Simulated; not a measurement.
# CaHBr: a trial structure relaxed, part 2 of 3

Where does CaHBr go from the start given, LiCaPb type (P-6m2, No. 187)?

DFT PBE, scalar-relativistic, plane waves, PAW. Earlier steps stand in the parts before.

## 3. A loose first relaxation (candidate A)

File input.yaml:

```yaml
crystal:
  lattice:
    - [4.5951664428, 0.0, 0.0]
    - [-2.2975832214, 3.979530874, 0.0]
    - [0.0, 0.0, 10.2373593978]
  atoms:
    - { symbol: Ca, position: [0.6666666667, 0.3333333333, 0.208] }
    - { symbol: Ca, position: [0.6666666667, 0.3333333333, 0.792] }
    - { symbol: Ca, position: [0.3333333333, 0.6666666667, 0.5] }
    - { symbol: H, position: [0.0, 0.0, 0.3342] }
    - { symbol: H, position: [0.0, 0.0, 0.6658] }
    - { symbol: H, position: [0.0, 0.0, 0.0] }
    - { symbol: Br, position: [0.3333333333, 0.6666666667, 0.1533] }
    - { symbol: Br, position: [0.3333333333, 0.6666666667, 0.8467] }
    - { symbol: Br, position: [0.6666666667, 0.3333333333, 0.5] }
basis:
  ecutwfc: 420
kpoints:
  mp_grid: { grid: [6, 6, 2] }
hamiltonian:
  xc: pbe
scf:
  occupations: { method: gaussian, width: 0.1 }
  lower_state_search: "off"
output:
  forces: true
  stress: true
  eigenvalues: true
relax:
  adjacent_minimum: "off"
  f_tol: 0.04
  max_steps: 70
  cell: { stress_tol: 0.4 }
```

Run with:

```sh
dft run input.yaml --threads 1 --pin off --max-ram 2560MiB --backend cpu --events-out ev --progress --plain --runs-dir out
```

Log:

```text
Warning: RAYON_NUM_THREADS=1 ignored (pool sized by the plan → 1); use --threads N
Engine: dft, aarch64-unknown-linux-gnu
Pseudopotentials: kind: paw
Pseudopotential: Ca, paw, valence charge 10, recommended cutoff 420 eV (normal), Ca.paw
Pseudopotential: H, paw, valence charge 1, recommended cutoff 420 eV (normal), H.paw
Pseudopotential: Br, paw, valence charge 7, recommended cutoff 420 eV (normal), Br.paw
Functional definition: PBE
  parameter kappa = 0.804
  parameter beta = 0.06672455060314922
  exchange = pbe_x(kappa = kappa, mu = beta*pi^2/3)
  correlation = pbe_c(beta = beta)
Crystal: 9 atoms, lattice volume = 187.207 Å³
Basis set: ecut = 420 eV, 3653 PW (Γ), exchange–correlation on 64×64×144 points (8 copies of the dense FFT grid, shifted against one another)
Bands: 36, of which v1, the nominal top of the filled ones, is band 27 counted from 1 (26 counted from 0)
Symmetry: 12 space group operations
Space group: P-6m2 (ITA 187), of the structure as read, at distance tolerance 5.7e-5 Å
k-points: 14 of 72 (time reversal used)
Non-local potential: Ca, projectors of the file, l = 0: 3, l = 1: 2, l = 2: 2
Non-local potential: H, projectors of the file, l = 0: 2, l = 1: 1
Non-local potential: Br, projectors of the file, l = 0: 2, l = 1: 2, l = 2: 2
PAW form: soft (Blöchl's): semilocal exchange-correlation on the pseudo side does not see the compensation charge
PAW one-centre angular grid: Ca, 110 points (default); XC on 64 Gauss nodes
PAW one-centre angular grid: H, 110 points (default); XC on 64 Gauss nodes
PAW one-centre angular grid: Br, 110 points (default); XC on 64 Gauss nodes
Initial density: superposition of atomic densities (neutral atoms: chi_scale 0, normalization atom), corrected by the library's trained network
Initial wavefunctions: pseudopotential atomic-orbital guess
Functional: x = pbe(κ = 0.804, μ = 0.2195149727645171), c = pbe(β = 0.06672455060314922)
SCF iter   1: F=—  HF=-13853.906702 eV  |F-HF|=—  |Δ(HF+E_count)|=         —  Δρ=4.55e-3  dr2=9.81e-2  ethr=1.77e-3  ⟨swp⟩=13.1  Hψ=3079  notcnv=0
preconditioner: auto → Resta (q_TF=auto, 2.218 Å⁻¹)  ε∞=5.0  [insulator: Δε(μ)=1.378 eV  Ē_g=6.639 eV  σ=0.100 eV  W_gap=1.00  n_scr=36 (ndim 8)  ℏωp=13.3 eV  f_vac=0.000  D(μ)=0.00/eV (n_scr^D=0)  ε∞_Penn≈5.0]
SCF iter   2: F=—  HF=-13853.888339 eV  |F-HF|=—  |Δ(HF+E_count)|=   1.84e-2  Δρ=1.69e-3  dr2=1.26e-2  ethr=1.82e-4  ⟨swp⟩=2.1  Hψ=801  notcnv=0  defer=32
SCF iter   3: F=—  HF=-13853.886520 eV  |F-HF|=—  |Δ(HF+E_count)|=   1.82e-3  Δρ=7.28e-4  dr2=1.29e-3  ethr=2.33e-5  ⟨swp⟩=2.0  Hψ=631  notcnv=0  defer=32
SCF iter   4: F=—  HF=-13853.886765 eV  |F-HF|=—  |Δ(HF+E_count)|=   2.46e-4  Δρ=1.54e-4  dr2=5.95e-5  ethr=2.39e-6  ⟨swp⟩=2.0  Hψ=631  notcnv=0  defer=32
SCF iter   5: F=—  HF=-13853.886932 eV  |F-HF|=—  |Δ(HF+E_count)|=   1.67e-4  Δρ=4.25e-5  dr2=4.39e-6  ethr=1.10e-7  ⟨swp⟩=2.4  Hψ=764  notcnv=0  defer=43
SCF iter   6: F=—  HF=-13853.886936 eV  |F-HF|=—  |Δ(HF+E_count)|=   4.15e-6  Δρ=1.08e-5  dr2=3.13e-7  ethr=8.13e-9  ⟨swp⟩=2.2  Hψ=712  notcnv=0  defer=43
SCF iter   7: F=-13853.886936 eV  HF=-13853.886936 eV  |F-HF|=1.64e-8  |Δ(HF+E_count)|=   1.08e-7  Δρ=4.08e-6  dr2=4.70e-8  ethr=1.85e-10  ⟨swp⟩=14.7  Hψ=2752  notcnv=0
SCF 1 converged in 7 iterations: F = -13853.886936 eV  dr2 = 4.70e-8
relax step   1: F+E_penalty+E_count = -13853.88693619 eV  Δ(F+E_penalty+E_count) = +0.000e0 eV  max|allowed force component| = 7.651e-1 eV/Å  Δτ_max = 0.0000 Å  P = +4.808 GPa  Ω = 187.207 Å³  (7 SCF iters, dr2 threshold 1.00e-7 eV, accepted)
Crystal: 9 atoms, lattice volume = 203.683 Å³
Basis set: ecut = 420 eV, 3941 PW (Γ), exchange–correlation on 64×64×144 points (8 copies of the dense FFT grid, shifted against one another)
Initial density: handed on by an earlier stage of this run
Initial wavefunctions: those handed on with the density
iter 1 solved again at ethr=6.90e-4 eV; its pass at ethr=3.10e-3 eV (dr2=3.72e-1 eV) is discarded
SCF iter   1: F=—  HF=-13854.586409 eV  |F-HF|=—  |Δ(HF+E_count)|=         —  Δρ=7.45e-3  dr2=3.75e-1  ethr=6.90e-4  ⟨swp⟩=1.2  Hψ=3087  notcnv=0
preconditioner: auto → Resta (q_TF=auto, 2.187 Å⁻¹)  ε∞=4.8  [insulator: Δε(μ)=1.533 eV  Ē_g=6.558 eV  σ=0.100 eV  W_gap=1.00  n_scr=36 (ndim 8)  ℏωp=12.7 eV  f_vac=0.007  D(μ)=0.00/eV (n_scr^D=0)  ε∞_Penn≈4.8]
SCF iter   2: F=—  HF=-13854.502079 eV  |F-HF|=—  |Δ(HF+E_count)|=   8.43e-2  Δρ=3.78e-3  dr2=8.37e-2  ethr=6.90e-4  ⟨swp⟩=2.1  Hψ=750  notcnv=0
SCF iter   3: F=—  HF=-13854.482186 eV  |F-HF|=—  |Δ(HF+E_count)|=   1.99e-2  Δρ=1.11e-3  dr2=4.81e-3  ethr=1.55e-4  ⟨swp⟩=2.0  Hψ=729  notcnv=0
SCF iter   4: F=—  HF=-13854.482680 eV  |F-HF|=—  |Δ(HF+E_count)|=   4.94e-4  Δρ=2.94e-4  dr2=1.92e-4  ethr=8.91e-6  ⟨swp⟩=2.1  Hψ=737  notcnv=0  defer=1
SCF iter   5: F=—  HF=-13854.483080 eV  |F-HF|=—  |Δ(HF+E_count)|=   4.01e-4  Δρ=8.59e-5  dr2=1.86e-5  ethr=3.56e-7  ⟨swp⟩=2.0  Hψ=775  notcnv=0  defer=1
SCF iter   6: F=—  HF=-13854.483106 eV  |F-HF|=—  |Δ(HF+E_count)|=   2.54e-5  Δρ=2.14e-5  dr2=1.42e-6  ethr=3.45e-8  ⟨swp⟩=2.0  Hψ=742  notcnv=0  defer=1
SCF iter   7: F=-13854.483107 eV  HF=-13854.483107 eV  |F-HF|=1.13e-7  |Δ(HF+E_count)|=   1.44e-6  Δρ=7.39e-6  dr2=2.69e-7  ethr=1.67e-9  ⟨swp⟩=10.5  Hψ=2490  notcnv=0
SCF 2 converged in 7 iterations: F = -13854.483107 eV  dr2 = 2.69e-7
relax step   2: F+E_penalty+E_count = -13854.48310729 eV  Δ(F+E_penalty+E_count) = -5.962e-1 eV  max|allowed force component| = 4.049e-1 eV/Å  Δτ_max = 0.1950 Å  P = +0.793 GPa  Ω = 203.683 Å³  energy of the carried Pulay correction = -3.685e-3 eV  (7 SCF iters, dr2 threshold 9.00e-7 eV, accepted)
Crystal: 9 atoms, lattice volume = 206.943 Å³
Basis set: ecut = 420 eV, 4023 PW (Γ), exchange–correlation on 64×64×144 points (8 copies of the dense FFT grid, shifted against one another)
iter 1 solved again at ethr=1.46e-4 eV; its pass at ethr=3.10e-3 eV (dr2=7.88e-2 eV) is discarded
SCF iter   1: F=—  HF=-13854.666667 eV  |F-HF|=—  |Δ(HF+E_count)|=         —  Δρ=4.65e-3  dr2=7.96e-2  ethr=1.46e-4  ⟨swp⟩=1.5  Hψ=3222  notcnv=0
preconditioner: auto → Resta (q_TF=auto, 2.181 Å⁻¹)  ε∞=4.8  [insulator: Δε(μ)=1.378 eV  Ē_g=6.453 eV  σ=0.100 eV  W_gap=1.00  n_scr=36 (ndim 8)  ℏωp=12.6 eV  f_vac=0.001  D(μ)=0.00/eV (n_scr^D=0)  ε∞_Penn≈4.8]
SCF iter   2: F=—  HF=-13854.650945 eV  |F-HF|=—  |Δ(HF+E_count)|=   1.57e-2  Δρ=2.45e-3  dr2=2.14e-2  ethr=1.46e-4  ⟨swp⟩=2.0  Hψ=586  notcnv=0
SCF iter   3: F=—  HF=-13854.646592 eV  |F-HF|=—  |Δ(HF+E_count)|=   4.35e-3  Δρ=4.79e-4  dr2=9.02e-4  ethr=3.97e-5  ⟨swp⟩=2.0  Hψ=631  notcnv=0
SCF iter   4: F=—  HF=-13854.646739 eV  |F-HF|=—  |Δ(HF+E_count)|=   1.47e-4  Δρ=1.36e-4  dr2=4.40e-5  ethr=1.67e-6  ⟨swp⟩=2.1  Hψ=678  notcnv=0
SCF iter   5: F=—  HF=-13854.647131 eV  |F-HF|=—  |Δ(HF+E_count)|=   3.91e-4  Δρ=3.95e-5  dr2=3.66e-6  ethr=8.15e-8  ⟨swp⟩=2.0  Hψ=840  notcnv=0
SCF iter   6: F=-13854.647135 eV  HF=-13854.647135 eV  |F-HF|=1.61e-7  |Δ(HF+E_count)|=   4.25e-6  Δρ=6.98e-6  dr2=1.57e-7  ethr=1.67e-9  ⟨swp⟩=10.3  Hψ=2586  notcnv=0
SCF 3 converged in 6 iterations: F = -13854.647135 eV  dr2 = 1.57e-7
relax step   3: F+E_penalty+E_count = -13854.64713492 eV  Δ(F+E_penalty+E_count) = -1.640e-1 eV  max|allowed force component| = 1.526e-1 eV/Å  Δτ_max = 0.1948 Å  P = +0.093 GPa  Ω = 206.943 Å³  energy of the carried Pulay correction = -4.377e-3 eV  (6 SCF iters, dr2 threshold 9.00e-7 eV, accepted)
Crystal: 9 atoms, lattice volume = 207.709 Å³
Basis set: ecut = 420 eV, 4035 PW (Γ), exchange–correlation on 64×64×144 points (8 copies of the dense FFT grid, shifted against one another)
iter 1 solved again at ethr=3.72e-5 eV; its pass at ethr=3.10e-3 eV (dr2=2.01e-2 eV) is discarded
SCF iter   1: F=—  HF=-13854.661834 eV  |F-HF|=—  |Δ(HF+E_count)|=         —  Δρ=2.40e-3  dr2=1.85e-2  ethr=3.72e-5  ⟨swp⟩=2.3  Hψ=3039  notcnv=0
preconditioner: auto → Resta (q_TF=auto, 2.180 Å⁻¹)  ε∞=4.8  [insulator: Δε(μ)=1.438 eV  Ē_g=6.477 eV  σ=0.100 eV  W_gap=1.00  n_scr=36 (ndim 8)  ℏωp=12.6 eV  f_vac=0.007  D(μ)=0.00/eV (n_scr^D=0)  ε∞_Penn≈4.8]
SCF iter   2: F=—  HF=-13854.658705 eV  |F-HF|=—  |Δ(HF+E_count)|=   3.13e-3  Δρ=1.31e-3  dr2=4.85e-3  ethr=3.42e-5  ⟨swp⟩=2.0  Hψ=589  notcnv=0
SCF iter   3: F=—  HF=-13854.658138 eV  |F-HF|=—  |Δ(HF+E_count)|=   5.66e-4  Δρ=2.57e-4  dr2=2.57e-4  ethr=8.99e-6  ⟨swp⟩=2.0  Hψ=613  notcnv=0
SCF iter   4: F=—  HF=-13854.658512 eV  |F-HF|=—  |Δ(HF+E_count)|=   3.73e-4  Δρ=7.70e-5  dr2=1.83e-5  ethr=4.75e-7  ⟨swp⟩=2.1  Hψ=665  notcnv=0
SCF iter   5: F=—  HF=-13854.658519 eV  |F-HF|=—  |Δ(HF+E_count)|=   7.12e-6  Δρ=2.62e-5  dr2=1.65e-6  ethr=3.39e-8  ⟨swp⟩=2.0  Hψ=840  notcnv=0
SCF iter   6: F=-13854.658520 eV  HF=-13854.658520 eV  |F-HF|=1.43e-8  |Δ(HF+E_count)|=   1.16e-6  Δρ=6.73e-6  dr2=1.73e-7  ethr=1.67e-9  ⟨swp⟩=9.1  Hψ=2453  notcnv=0
SCF 4 converged in 6 iterations: F = -13854.658520 eV  dr2 = 1.73e-7
relax step   4: F+E_penalty+E_count = -13854.65851981 eV  Δ(F+E_penalty+E_count) = -1.138e-2 eV  max|allowed force component| = 5.428e-2 eV/Å  Δτ_max = 0.1139 Å  P = +0.267 GPa  Ω = 207.709 Å³  energy of the carried Pulay correction = -4.538e-3 eV  (6 SCF iters, dr2 threshold 9.00e-7 eV, accepted)
Crystal: 9 atoms, lattice volume = 209.178 Å³
Basis set: ecut = 420 eV, 4049 PW (Γ), exchange–correlation on 64×64×144 points (8 copies of the dense FFT grid, shifted against one another)
iter 1 solved again at ethr=8.95e-6 eV; its pass at ethr=3.10e-3 eV (dr2=4.83e-3 eV) is discarded
SCF iter   1: F=—  HF=-13854.663516 eV  |F-HF|=—  |Δ(HF+E_count)|=         —  Δρ=1.11e-3  dr2=4.89e-3  ethr=8.95e-6  ⟨swp⟩=2.5  Hψ=2799  notcnv=0
preconditioner: auto → Resta (q_TF=auto, 2.177 Å⁻¹)  ε∞=4.8  [insulator: Δε(μ)=1.410 eV  Ē_g=6.463 eV  σ=0.100 eV  W_gap=1.00  n_scr=36 (ndim 8)  ℏωp=12.6 eV  f_vac=0.001  D(μ)=0.00/eV (n_scr^D=0)  ε∞_Penn≈4.8]
SCF iter   2: F=—  HF=-13854.662389 eV  |F-HF|=—  |Δ(HF+E_count)|=   1.13e-3  Δρ=5.42e-4  dr2=1.02e-3  ethr=8.95e-6  ⟨swp⟩=2.2  Hψ=793  notcnv=0
SCF iter   3: F=—  HF=-13854.662166 eV  |F-HF|=—  |Δ(HF+E_count)|=   2.23e-4  Δρ=1.20e-4  dr2=4.01e-5  ethr=1.90e-6  ⟨swp⟩=2.2  Hψ=809  notcnv=0
SCF iter   4: F=—  HF=-13854.662494 eV  |F-HF|=—  |Δ(HF+E_count)|=   3.28e-4  Δρ=2.30e-5  dr2=8.34e-7  ethr=7.43e-8  ⟨swp⟩=2.1  Hψ=783  notcnv=0
SCF iter   5: F=-13854.662495 eV  HF=-13854.662495 eV  |F-HF|=3.19e-8  |Δ(HF+E_count)|=   7.96e-7  Δρ=5.23e-6  dr2=5.60e-8  ethr=1.40e-9  ⟨swp⟩=9.4  Hψ=2442  notcnv=0
SCF 5 converged in 5 iterations: F = -13854.662495 eV  dr2 = 5.60e-8
relax step   5: F+E_penalty+E_count = -13854.66249485 eV  Δ(F+E_penalty+E_count) = -3.975e-3 eV  max|allowed force component| = 2.122e-2 eV/Å  Δτ_max = 0.0188 Å  P = -0.007 GPa  Ω = 209.178 Å³  energy of the carried Pulay correction = -4.846e-3 eV  (5 SCF iters, dr2 threshold 7.55e-7 eV, accepted)
Basis set: ecut = 420 eV, 4049 PW (Γ), exchange–correlation on 72×72×144 points (8 copies of the dense FFT grid, shifted against one another)
Initial wavefunctions: pseudopotential atomic-orbital guess (no wavefunctions were taken with the density)
iter 1 solved again at ethr=1.03e-5 eV; its pass at ethr=3.10e-3 eV (dr2=5.57e-3 eV) is discarded
SCF iter   1: F=—  HF=-13854.667566 eV  |F-HF|=—  |Δ(HF+E_count)|=         —  Δρ=2.36e-4  dr2=1.11e-5  ethr=1.03e-5  ⟨swp⟩=3.4  Hψ=4260  notcnv=0
eigensolver tolerance schedule: the retry pair's looser diagonalisation over-reported the residual by 500.24 of it (diagonalisation noise at an unbounded share of the residual, at the tolerance the schedule requests for it); recorded, not acted on — ethr = c·dr2/N_el stays at c = 1.0e-1
preconditioner: auto → Resta (q_TF=auto, 2.177 Å⁻¹)  ε∞=4.8  [insulator: Δε(μ)=1.425 eV  Ē_g=6.450 eV  σ=0.100 eV  W_gap=1.00  n_scr=36 (ndim 8)  ℏωp=12.6 eV  f_vac=0.002  D(μ)=0.00/eV (n_scr^D=0)  ε∞_Penn≈4.8]
SCF iter   2: F=—  HF=-13854.668301 eV  |F-HF|=—  |Δ(HF+E_count)|=   7.35e-4  Δρ=1.20e-4  dr2=2.29e-6  ethr=2.06e-8  ⟨swp⟩=2.5  Hψ=903  notcnv=0
SCF iter   3: F=—  HF=-13854.668562 eV  |F-HF|=—  |Δ(HF+E_count)|=   2.61e-4  Δρ=1.40e-5  dr2=4.13e-8  ethr=4.24e-9  ⟨swp⟩=2.0  Hψ=672  notcnv=0
SCF iter   4: F=-13854.668564 eV  HF=-13854.668564 eV  |F-HF|=1.45e-8  |Δ(HF+E_count)|=   2.50e-6  Δρ=1.07e-6  dr2=1.59e-9  ethr=1.07e-11  ⟨swp⟩=11.1  Hψ=2687  notcnv=0
SCF 6 converged in 4 iterations: F = -13854.668564 eV  dr2 = 1.59e-9
relax step   6: F+E_penalty+E_count = -13854.66856449 eV  Δ(F+E_penalty+E_count) = -6.070e-3 eV  max|allowed force component| = 2.154e-2 eV/Å  Δτ_max = 0.0000 Å  P = +0.008 GPa  Ω = 209.178 Å³  stress off target by 1.41e-2 GPa  SCF on the basis re-selected at this cell (its energy is not comparable with the rows above)  (4 SCF iters)
basis re-selected at this cell: Δ(F+E_penalty+E_count) = -6.070e-3 eV, ΔP = +0.015 GPa vs the last step (what re-selecting the basis moved, of the pressure what is left beyond the Pulay correction that the steps carried, after the strain that the cell walked since its last selection, with what the two solves' SCF thresholds leave and, on support functions, any second-order correction that the steps lacked; it is no measure of the basis error at this ecutwfc). The dense FFT grid was sized anew with the basis: this SCF ran on 36×36×72 points, the steps before it on 32×32×72, so part of this shift can come from that change (see relax.cell in the input reference). This SCF's stress stands 1.41e-2 GPa from its target on what of the cell is left free (relax.cell.stress_tol is 4.00e-1 GPa) and its largest allowed force component is 2.15e-2 eV/Å (relax.f_tol is 4.00e-2 eV/Å): within both
SCF converged after 4 iterations
Free energy (F): -13854.668564 eV
Harris-Foulkes:  -13854.668564 eV  (|F-HF|=1.45e-8)
Internal energy: -13854.668564 eV  (E = F + TS)
E sigma→0 (E₀):  -13854.668564 eV
Fermi energy:    5.660212 eV
--- Per-component energies (eV) ---
  E_band       = -585.124657
  E_kinetic    = 1270.838418
  E_local      = -3480.835730  (includes V_loc(G=0)·N_el)
  E_nonlocal   = 405.417495
  E_hartree    = 1153.954448
  E_xc         = -1232.201585
  E_vxc        = -859.003357  (∫ρ·V_xc dr)
  E_paw        = -9315.798987  (= ΣΔE_a)
  E_vpaw       = -229.447432  (= ΣTr[D̂ρ^β])
  E_aug_tail   = -0.003118  (compensation charges beyond the density's cutoff)
  E_ewald      = -2656.039506
  E_smearing   = -0.000000  (= −TS)
  E_closure    = -0.000000  (closes the sum)
  Σ components = -13854.668564   (vs F -13854.668564, Δ=0.00e0)
--- Forces (eV/Å), atoms counted from 1 ---
  atom   1  Ca    -0.00000000     0.00000000     0.02153873
  atom   2  Ca    -0.00000000     0.00000000    -0.02153873
  atom   3  Ca    -0.00000000    -0.00000000    -0.00000000
  atom   4  H      0.00000000    -0.00000000    -0.01191110
  atom   5  H     -0.00000000     0.00000000     0.01191110
  atom   6  H      0.00000000     0.00000000     0.00000000
  atom   7  Br     0.00000000    -0.00000000    -0.00286700
  atom   8  Br     0.00000000    -0.00000000     0.00286700
  atom   9  Br     0.00000000     0.00000000     0.00000000
  max |Σ_I F_I| component: 2.31e-16 eV/Å
--- Stress (GPa, compression-positive) ---
        0.005034      -0.000000       0.000000
       -0.000000       0.005034      -0.000000
        0.000000      -0.000000       0.014052
  P = ⅓ Tr σ = 0.0080 GPa (0.080 kbar)
--- Band table (eV; the first three rows and the last of 14) ---
  k-point 0: bands = ["-37.1080", "-37.1073", "-36.9037", "-18.1848", "-18.1680", "-18.0722", "-18.0722", "-18.0703", "-18.0703", "-17.9192", "-17.9100", "-17.9100", "-11.6900", "-11.1193", "-11.0685", "-0.5091", "0.0422", "0.0422", "0.1543", "0.5179", "0.5179", "0.5377", "0.5377", "1.3146", "2.8135", "4.3382", "4.3781", "7.0641", "7.1703", "7.1703", "7.6572", "7.6572", "8.2820", "8.4478", "8.4478", "8.5134"]
  k-point 1: bands = ["-37.1080", "-37.1073", "-36.9037", "-18.1820", "-18.1706", "-18.0716", "-18.0716", "-18.0710", "-18.0710", "-17.9194", "-17.9100", "-17.9100", "-11.6888", "-11.1121", "-11.0772", "-0.5574", "0.0444", "0.0444", "0.4738", "0.4738", "0.5810", "0.5810", "0.6622", "0.6623", "3.3317", "3.5466", "4.9526", "7.0027", "7.0027", "7.6935", "7.7936", "7.8066", "8.0508", "8.0508", "8.2941", "8.2941"]
  k-point 2: bands = ["-37.1078", "-37.1071", "-36.9035", "-18.1857", "-18.1670", "-18.0822", "-18.0819", "-18.0736", "-18.0716", "-17.9205", "-17.9177", "-17.9112", "-11.6541", "-11.0907", "-11.0372", "-0.5146", "-0.2565", "0.0646", "0.2755", "0.3997", "0.4762", "0.5803", "0.5811", "1.2549", "3.2821", "4.3092", "4.4176", "6.9129", "7.0100", "7.2166", "7.5530", "7.6827", "7.9782", "8.2075", "8.5014", "8.5477"]
  k-point 13: bands = ["-37.1072", "-37.1065", "-36.9028", "-18.1775", "-18.1759", "-18.1177", "-18.1102", "-18.0821", "-18.0821", "-17.9506", "-17.9206", "-17.9138", "-11.5284", "-10.9677", "-10.9514", "-0.4812", "-0.3464", "-0.3020", "0.2751", "0.2988", "0.4849", "0.5676", "0.7534", "1.0358", "3.7813", "3.7988", "4.1748", "6.5796", "7.1926", "7.5138", "7.6636", "7.9003", "7.9365", "8.3150", "8.3237", "8.3811"]
--- Relaxed structure (5 steps of the walk, 5 accepted, 1 SCFs on fresh bases) ---
  F+E_penalty+E_count = -13854.66856449 eV   max|allowed force component| = 2.154e-2 eV/Å   (the final SCF, on the basis selected at the relaxed cell)
  cell:  # Å, volume = 209.1785 Å³
    - [4.869554710701442, 0.0, 0.0]
    - [-2.434777355350721, 4.217158084585632, 0.0]
    - [0.0, 0.0, 10.186099406513058]
  atoms:
    - { symbol: Ca, position: [0.6666666666666666, 0.33333333333333326, 0.20716930496213187] }
    - { symbol: Ca, position: [0.6666666666666666, 0.33333333333333326, 0.7928306950378681] }
    - { symbol: Ca, position: [0.33333333333333326, 0.6666666666666665, 0.5] }
    - { symbol: H, position: [3.0588101068079317e-35, -6.766464365870238e-35, 0.34701477700472133] }
    - { symbol: H, position: [1.2305736141111312e-34, 6.139110053802798e-35, 0.6529852229952786] }
    - { symbol: H, position: [3.172976755452767e-34, 7.711976936200446e-34, 0.0] }
    - { symbol: Br, position: [0.33333333333333326, 0.6666666666666665, 0.20086701261253848] }
    - { symbol: Br, position: [0.33333333333333326, 0.6666666666666665, 0.7991329873874616] }
    - { symbol: Br, position: [0.6666666666666666, 0.33333333333333326, 0.5] }
```

Run time: 52 s. Hardware: 1 thread of Arm Neoverse V1, shared host; peak memory 0.41 GiB.

Step by step:

```csv
step,energy from step 1 (eV/cell),largest force component (eV/Å),pressure (GPa),volume (Å³)
1,0.0000,0.7651,4.81,187.21
2,-0.5962,0.4049,0.79,203.68
3,-0.7602,0.1526,0.09,206.94
4,-0.7716,0.0543,0.27,207.71
5,-0.7756,0.0212,-0.01,209.18
6,-0.7816,0.0215,0.01,209.18
```

Step 1 is the start. Step 6 repeats the geometry before it on a plane-wave basis chosen anew for that cell, so its energy need not be comparable with the rows above.

|  | before | after | change |
| --- | --- | --- | --- |
| a (Å) | 4.595 | 4.870 | +6.0 % |
| b (Å) | 4.595 | 4.870 | +6.0 % |
| c (Å) | 10.237 | 10.186 | -0.5 % |
| volume (Å³/atom) | 20.80 | 23.24 | +11.7 % |
| shortest distance (Å) | 2.653 | 2.811 | +6.0 % |
| space group (0.01 Å) | P-6m2 | P-6m2 | same |

Forces and stress were held to the start's 12 operations: a distortion of lower symmetry was not tested.

[end of part 2 of 3]
